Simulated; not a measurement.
# GeH+ (singlet): one geometry, many settings at distance Ge1–H2 = 1.912 Å

Aim: run GeH+ (singlet) at one geometry under a spread of methods and options, and see what each costs and gives.

Computed with an electronic-structure code, Gaussian basis. Level: the settings change from run to run.

21 further runs of the same task are left out: 15 that didn't finish, 6 set aside as unsound or not needed.

## 1. What is computed

The geometry derives from a PBE0/def2-TZVP stationary point (not a proven minimum). One bond is set to the value named and the two fragments are kept rigid. No spin-orbit coupling is included. The filled d shell of Ge may be among the frozen orbitals whatever the setting's name suggests; the logs give the count.

2 atoms, charge 1, spin multiplicity 1.

Atoms are counted from 1 here; the program's logs count them from 0.

Bond lengths: Ge1–H2 1.912 Å.

## 2. CCSDT(Q)/def2-SVP

in.yaml

```yaml
crystal:
  periodic: [false, false, false]
  atoms:
    - {symbol: Ge, position_ang: [0.000000, 0.000000, 0.000000]}
    - {symbol: H, position_ang: [0.000000, 0.000000, 1.912000]}
basis:
  gaussian: {orbitals: def2-SVP}
total_charge: 1
magnetization: {spin_polarized: false}
hamiltonian: {xc: {name: B3LYP}}
correlation: {method: ccsdt_q, electrons: outside_noble_gas}
accuracy: high
scf: {lower_state_search: full}
output: {forces: true}
```

On the command line:

```console
$ dft run in.yaml --threads 1 --pin off --events-out ev --progress --plain --max-ram 2393MiB
```

The program printed:

```text
Functional definition: B3LYP
  name "B3LYP"
  cite "Stephens, Devlin, Chabalowski & Frisch, J. Phys. Chem. 98, 11623 (1994) doi:10.1021/j100096a001"
  cite "Becke, Phys. Rev. A 38, 3098 (1988) doi:10.1103/PhysRevA.38.3098"
  cite "Lee, Yang & Parr, Phys. Rev. B 37, 785 (1988) doi:10.1103/PhysRevB.37.785"
  cite "Vosko, Wilk & Nusair, Can. J. Phys. 58, 1200 (1980) doi:10.1139/p80-159"
  parameter a0 = 0.2
  parameter ax = 0.72
  parameter ac = 0.81
  exchange = (1 - a0 - ax)*slater_x + ax*b88_x + a0*exact_x
  correlation = (1 - ac)*vwn_rpa_c + ac*lyp_c
591 factors; integrals over basis functions are off by at most 4.1e-9 eV
mean field evaluation 1: about -56517.5978 eV, gradient 1.2e1 eV
mean field evaluation 2: about -56517.5945 eV, gradient 1.2e1 eV
mean field evaluation 4: about -56518.3416 eV, gradient 2.0e0 eV
mean field evaluation 8: about -56518.3464 eV, gradient 2.2e-3 eV
mean field evaluation 16: about -56518.3464 eV, gradient 3.0e-8 eV
mean field -56518.34642961 eV, -2077.0109217768 hartree, gradient 3.0e-8 eV, S^2 0.000000; 0 other end points of the search recorded, 0 dependent functions left out
14 core orbitals not correlated: weight in the atoms' cores, before any rotation towards them, 1.000 or more for the frozen orbitals, at most 0.000 for the correlated occupied ones
reference -56472.52327684 eV, -2075.3269519727 hartree; 2, 2 occupied and 21, 21 virtual orbitals, 591 factors
second order -1.63410168 eV of doubles, -0.09984548 eV of singles
cycle   1  -2.10733119 eV  change   -3.8e-1 eV  update   6.3e-2
cycle   2  -2.36100695 eV  change   -2.5e-1 eV  update   2.9e-2
cycle   3  -2.36809923 eV  change   -7.1e-3 eV  update   5.8e-3
cycle   4  -2.37112758 eV  change   -3.0e-3 eV  update   2.0e-3
cycle   5  -2.37086932 eV  change    2.6e-4 eV  update   5.5e-4
cycle   6  -2.37070302 eV  change    1.7e-4 eV  update   1.8e-4
cycle   7  -2.37081567 eV  change   -1.1e-4 eV  update   6.8e-5
cycle   8  -2.37084940 eV  change   -3.4e-5 eV  update   2.3e-5
cycle   9  -2.37083941 eV  change    1.0e-5 eV  update   7.0e-6
cycle  10  -2.37084173 eV  change   -2.3e-6 eV  update   1.7e-6
cycle  11  -2.37084148 eV  change    2.5e-7 eV  update   5.4e-7
cycle  12  -2.37084137 eV  change    1.1e-7 eV  update   1.4e-7
cycle  13  -2.37084141 eV  change   -3.9e-8 eV  update   3.4e-8
cycle  14  -2.37084137 eV  change    4.0e-8 eV  update   2.6e-8
cycle  15  -2.37084136 eV  change    1.0e-8 eV  update   1.6e-8
cycle  16  -2.37084132 eV  change    3.3e-8 eV  update   1.5e-8
cycle  17  -2.37084130 eV  change    2.0e-8 eV  update   5.9e-9
cycle  18  -2.37084130 eV  change    3.1e-9 eV  update   1.3e-9
cycle  19  -2.37084130 eV  change   4.3e-10 eV  update  4.7e-10
cycle  20  -2.37084130 eV  change  -1.0e-10 eV  update  2.9e-10
perturbative correction -0.00116512 eV, -0.0000428174 hartree
the calculation of the forces begins
Total energy: -56474.89528326 eV, -2075.4141216010 hartree
Atom 0 at     0.000000     0.000000     0.000000 Å, force     0.000000    -0.000000     2.450941 eV/Å
Atom 1 at     0.000000     0.000000     1.912000 Å, force    -0.000000     0.000000    -2.450941 eV/Å
Dipole moment:    -0.000000     0.000000    -0.017216 e Å
```

Wall time 4.4 s (1 thread of Arm Neoverse V1, shared host).

From the report: correlation -2.3720 eV; T1 0.017; largest double amplitude 0.15. The orbitals are Kohn-Sham ones, so correlation energy and T1 don't compare with those on Hartree-Fock orbitals.

## 3. CCSDT(Q)/B on UHF/6-31G

in.yaml

```yaml
crystal:
  periodic: [false, false, false]
  atoms:
    - {symbol: Ge, position_ang: [0.000000, 0.000000, 0.000000]}
    - {symbol: H, position_ang: [0.000000, 0.000000, 1.912000]}
basis:
  gaussian: {orbitals: 6-31G}
total_charge: 1
magnetization: {spin_polarized: true, initial_magnetization: 0}
correlation: {method: ccsdt_q_b, electrons: outside_noble_gas}
scf: {omitted_lower_state_checks: [cluster_reference]}
```

Same command.

The program printed:

```text
Functional definition: HF
  name "HF"
  cite "Fock, Z. Phys. 61, 126 (1930) doi:10.1007/BF01340294"
  parent pbe
  exchange = exact_x
  correlation = 0
these checks for a lower state are left out or cut short: cluster_reference
452 factors; integrals over basis functions are off by at most 5.2e-8 eV
mean field evaluation 1: about -56470.4624 eV, gradient 5.8e0 eV
mean field evaluation 2: about -56470.4685 eV, gradient 5.8e0 eV
mean field evaluation 4: about -56470.8637 eV, gradient 4.1e-1 eV
mean field evaluation 8: about -56470.8649 eV, gradient 1.2e-3 eV
mean field evaluation 16: about -56470.8623 eV, gradient 1.3e-1 eV
mean field evaluation 32: about -56470.8311 eV, gradient 3.9e-1 eV
mean field -56470.86490141 eV, -2075.2660077999 hartree, gradient 6.4e-6 eV, S^2 0.000000; 6 other end points of the search recorded, 0 dependent functions left out
14 core orbitals not correlated: weight in the atoms' cores, before any rotation towards them, 0.999 or more for the frozen orbitals, at most 0.000 for the correlated occupied ones
reference -56470.86490141 eV, -2075.2660077999 hartree; 2, 2 occupied and 15, 15 virtual orbitals, 452 factors
second order -1.02893457 eV of doubles, -0.00000000 eV of singles
cycle   1  -1.36535331 eV  change   -3.4e-1 eV  update   6.7e-2
cycle   2  -1.61819373 eV  change   -2.5e-1 eV  update   3.1e-2
cycle   3  -1.61990594 eV  change   -1.7e-3 eV  update   4.4e-3
cycle   4  -1.62276729 eV  change   -2.9e-3 eV  update   1.2e-3
cycle   5  -1.62262994 eV  change    1.4e-4 eV  update   3.8e-4
cycle   6  -1.62247174 eV  change    1.6e-4 eV  update   1.3e-4
cycle   7  -1.62262168 eV  change   -1.5e-4 eV  update   4.1e-5
cycle   8  -1.62260479 eV  change    1.7e-5 eV  update   9.8e-6
cycle   9  -1.62259791 eV  change    6.9e-6 eV  update   2.5e-6
cycle  10  -1.62260030 eV  change   -2.4e-6 eV  update   5.6e-7
cycle  11  -1.62260031 eV  change   -6.6e-9 eV  update   1.5e-7
perturbative correction -0.00112097 eV, -0.0000411948 hartree
Total energy: -56472.48862269 eV, -2075.3256784561 hartree
Checks for a lower state left out: cluster_reference
```

It took 1.6 s on 1 thread of Arm Neoverse V1, shared host.

From the report: ⟨S²⟩ of the determinant 0.000 (pure singlet: 0.00); correlation -1.6237 eV; T1 0.015; largest double amplitude 0.17.

## 4. CCSDT(Q)/B/6-31G*

in.yaml

```yaml
crystal:
  periodic: [false, false, false]
  atoms:
    - {symbol: Ge, position_ang: [0.000000, 0.000000, 0.000000]}
    - {symbol: H, position_ang: [0.000000, 0.000000, 1.912000]}
basis:
  gaussian: {orbitals: "6-31G*", point_charges: [{charge: -1.00, position_ang: [3.118, -0.764, 0.338]}]}
total_charge: 1
magnetization: {spin_polarized: false}
hamiltonian: {xc: {name: B3LYP}}
correlation: {method: ccsdt_q_b, electrons: outside_noble_gas}
accuracy: high
scf: {omitted_lower_state_checks: [cluster_reference]}
output: {forces: true}
```

The command is unchanged.

The program printed:

```text
Functional definition: B3LYP
  name "B3LYP"
  cite "Stephens, Devlin, Chabalowski & Frisch, J. Phys. Chem. 98, 11623 (1994) doi:10.1021/j100096a001"
  cite "Becke, Phys. Rev. A 38, 3098 (1988) doi:10.1103/PhysRevA.38.3098"
  cite "Lee, Yang & Parr, Phys. Rev. B 37, 785 (1988) doi:10.1103/PhysRevB.37.785"
  cite "Vosko, Wilk & Nusair, Can. J. Phys. 58, 1200 (1980) doi:10.1139/p80-159"
  parameter a0 = 0.2
  parameter ax = 0.72
  parameter ac = 0.81
  exchange = (1 - a0 - ax)*slater_x + ax*b88_x + a0*exact_x
  correlation = (1 - ac)*vwn_rpa_c + ac*lyp_c
these checks for a lower state are left out or cut short: cluster_reference
556 factors; integrals over basis functions are off by at most 2.9e-9 eV
mean field evaluation 1: about -56522.0423 eV, gradient 1.1e1 eV
mean field evaluation 2: about -56522.0419 eV, gradient 1.1e1 eV
mean field evaluation 4: about -56522.7198 eV, gradient 2.1e0 eV
mean field evaluation 8: about -56522.7265 eV, gradient 1.8e-2 eV
mean field evaluation 16: about -56522.7265 eV, gradient 8.6e-9 eV
mean field -56522.72650531 eV, -2077.1718865899 hartree, gradient 1.0e-8 eV, S^2 0.000000; 0 other end points of the search recorded, 0 dependent functions left out
14 core orbitals not correlated: weight in the atoms' cores, before any rotation towards them, 1.000 or more for the frozen orbitals, at most 0.000 for the correlated occupied ones
reference -56476.65626616 eV, -2075.4788365287 hartree; 2, 2 occupied and 21, 21 virtual orbitals, 556 factors
second order -1.45411556 eV of doubles, -0.11886921 eV of singles
cycle   1  -1.93627254 eV  change   -3.7e-1 eV  update   6.4e-2
cycle   2  -2.18946355 eV  change   -2.5e-1 eV  update   3.0e-2
cycle   3  -2.19842574 eV  change   -9.0e-3 eV  update   5.6e-3
cycle   4  -2.20133781 eV  change   -2.9e-3 eV  update   1.7e-3
cycle   5  -2.20105271 eV  change    2.9e-4 eV  update   5.7e-4
cycle   6  -2.20102232 eV  change    3.0e-5 eV  update   1.7e-4
cycle   7  -2.20115154 eV  change   -1.3e-4 eV  update   6.8e-5
cycle   8  -2.20116289 eV  change   -1.1e-5 eV  update   3.2e-5
cycle   9  -2.20114498 eV  change    1.8e-5 eV  update   1.5e-5
cycle  10  -2.20115183 eV  change   -6.8e-6 eV  update   7.4e-6
cycle  11  -2.20115179 eV  change    3.7e-8 eV  update   2.8e-6
cycle  12  -2.20115070 eV  change    1.1e-6 eV  update   8.3e-7
cycle  13  -2.20115043 eV  change    2.7e-7 eV  update   2.2e-7
cycle  14  -2.20115053 eV  change   -1.0e-7 eV  update   7.1e-8
cycle  15  -2.20115052 eV  change    1.9e-8 eV  update   3.5e-8
cycle  16  -2.20115054 eV  change   -2.9e-8 eV  update   2.0e-8
cycle  17  -2.20115058 eV  change   -3.4e-8 eV  update   2.6e-8
cycle  18  -2.20115060 eV  change   -1.8e-8 eV  update   1.1e-8
cycle  19  -2.20115060 eV  change   -3.8e-9 eV  update   3.6e-9
cycle  20  -2.20115060 eV  change  -4.1e-10 eV  update   1.2e-9
cycle  21  -2.20115060 eV  change   2.9e-10 eV  update  3.8e-10
perturbative correction -0.00108469 eV, -0.0000398615 hartree
the calculation of the forces begins
Total energy: -56478.85850144 eV, -2075.5597671828 hartree
Atom 0 at     0.000000     0.000000     0.000000 Å, force     1.705631    -0.417929     2.454000 eV/Å
Atom 1 at     0.000000     0.000000     1.912000 Å, force    -0.041709     0.010220    -2.248049 eV/Å
Dipole moment:     0.195009    -0.047783    -0.014493 e Å
Checks for a lower state left out: cluster_reference
```

Run time: 4.8 s. Hardware: 1 thread of Arm Neoverse V1, shared host.

From the report: correlation -2.2022 eV; T1 0.018; largest double amplitude 0.15. The orbitals are Kohn-Sham ones, so correlation energy and T1 don't compare with those on Hartree-Fock orbitals.

## 5. MRCISD+Q(2,4)/STO-3G

in.yaml

```yaml
crystal:
  periodic: [false, false, false]
  atoms:
    - {symbol: Ge, position_ang: [0.000000, 0.000000, 0.000000]}
    - {symbol: H, position_ang: [0.000000, 0.000000, 1.912000]}
basis:
  gaussian: {orbitals: STO-3G}
total_charge: 1
correlation: {method: fic_mrcisd_q, electrons: outside_noble_gas, active_space: {window: {electrons: 2, orbitals: 4}}}
scf: {lower_state_search: full}
```

Launched as before.

The program printed:

```text
Functional definition: HF
  name "HF"
  cite "Fock, Z. Phys. 61, 126 (1930) doi:10.1007/BF01340294"
  parent pbe
  exchange = exact_x
  correlation = 0
181 factors; integrals over basis functions are off by at most 8.4e-6 eV
mean field evaluation 1: about -55837.3374 eV, gradient 1.0e1 eV
mean field evaluation 2: about -55837.3369 eV, gradient 1.0e1 eV
mean field evaluation 4: about -55838.1070 eV, gradient 2.6e-1 eV
mean field evaluation 8: about -55838.1069 eV, gradient 1.2e-6 eV
mean field -55838.10685214 eV, -2052.0125783879 hartree, gradient 6.9e-6 eV, S^2 0.000000; 0 other end points of the search recorded, 0 dependent functions left out
reference -55838.10685214 eV, -2052.0125783879 hartree; 16, 16 occupied and 3, 3 virtual orbitals, 181 factors
state -55839.03341706 eV, -2052.0466290206 hartree
contracted CI cycle   1: correlation 0.00000000 eV, 0.0000000000 hartree, residual 3.67e0 eV
contracted CI cycle   2: correlation -0.70433486 eV, -0.0258838288 hartree, residual 6.10e-1 eV
contracted CI cycle   3: correlation -0.71667830 eV, -0.0263374416 hartree, residual 1.06e-1 eV
contracted CI cycle   4: correlation -0.71701855 eV, -0.0263499457 hartree, residual 1.90e-2 eV
contracted CI cycle   5: correlation -0.71702862 eV, -0.0263503159 hartree, residual 1.76e-3 eV
contracted CI cycle   6: correlation -0.71702872 eV, -0.0263503196 hartree, residual 7.64e-5 eV
state -55839.03341706 eV, -2052.0466290206 hartree; corrected -55839.77899943 eV, -2052.0740286676 hartree
Total energy: -55839.77899943 eV, -2052.0740286676 hartree
```

Wall time 0.3 s (1 thread of Arm Neoverse V1, shared host).

From the report: 6 determinants; active occupations 1.91, 0.09, 0.00, 0.00.

(Continued in part 2 of 2.)
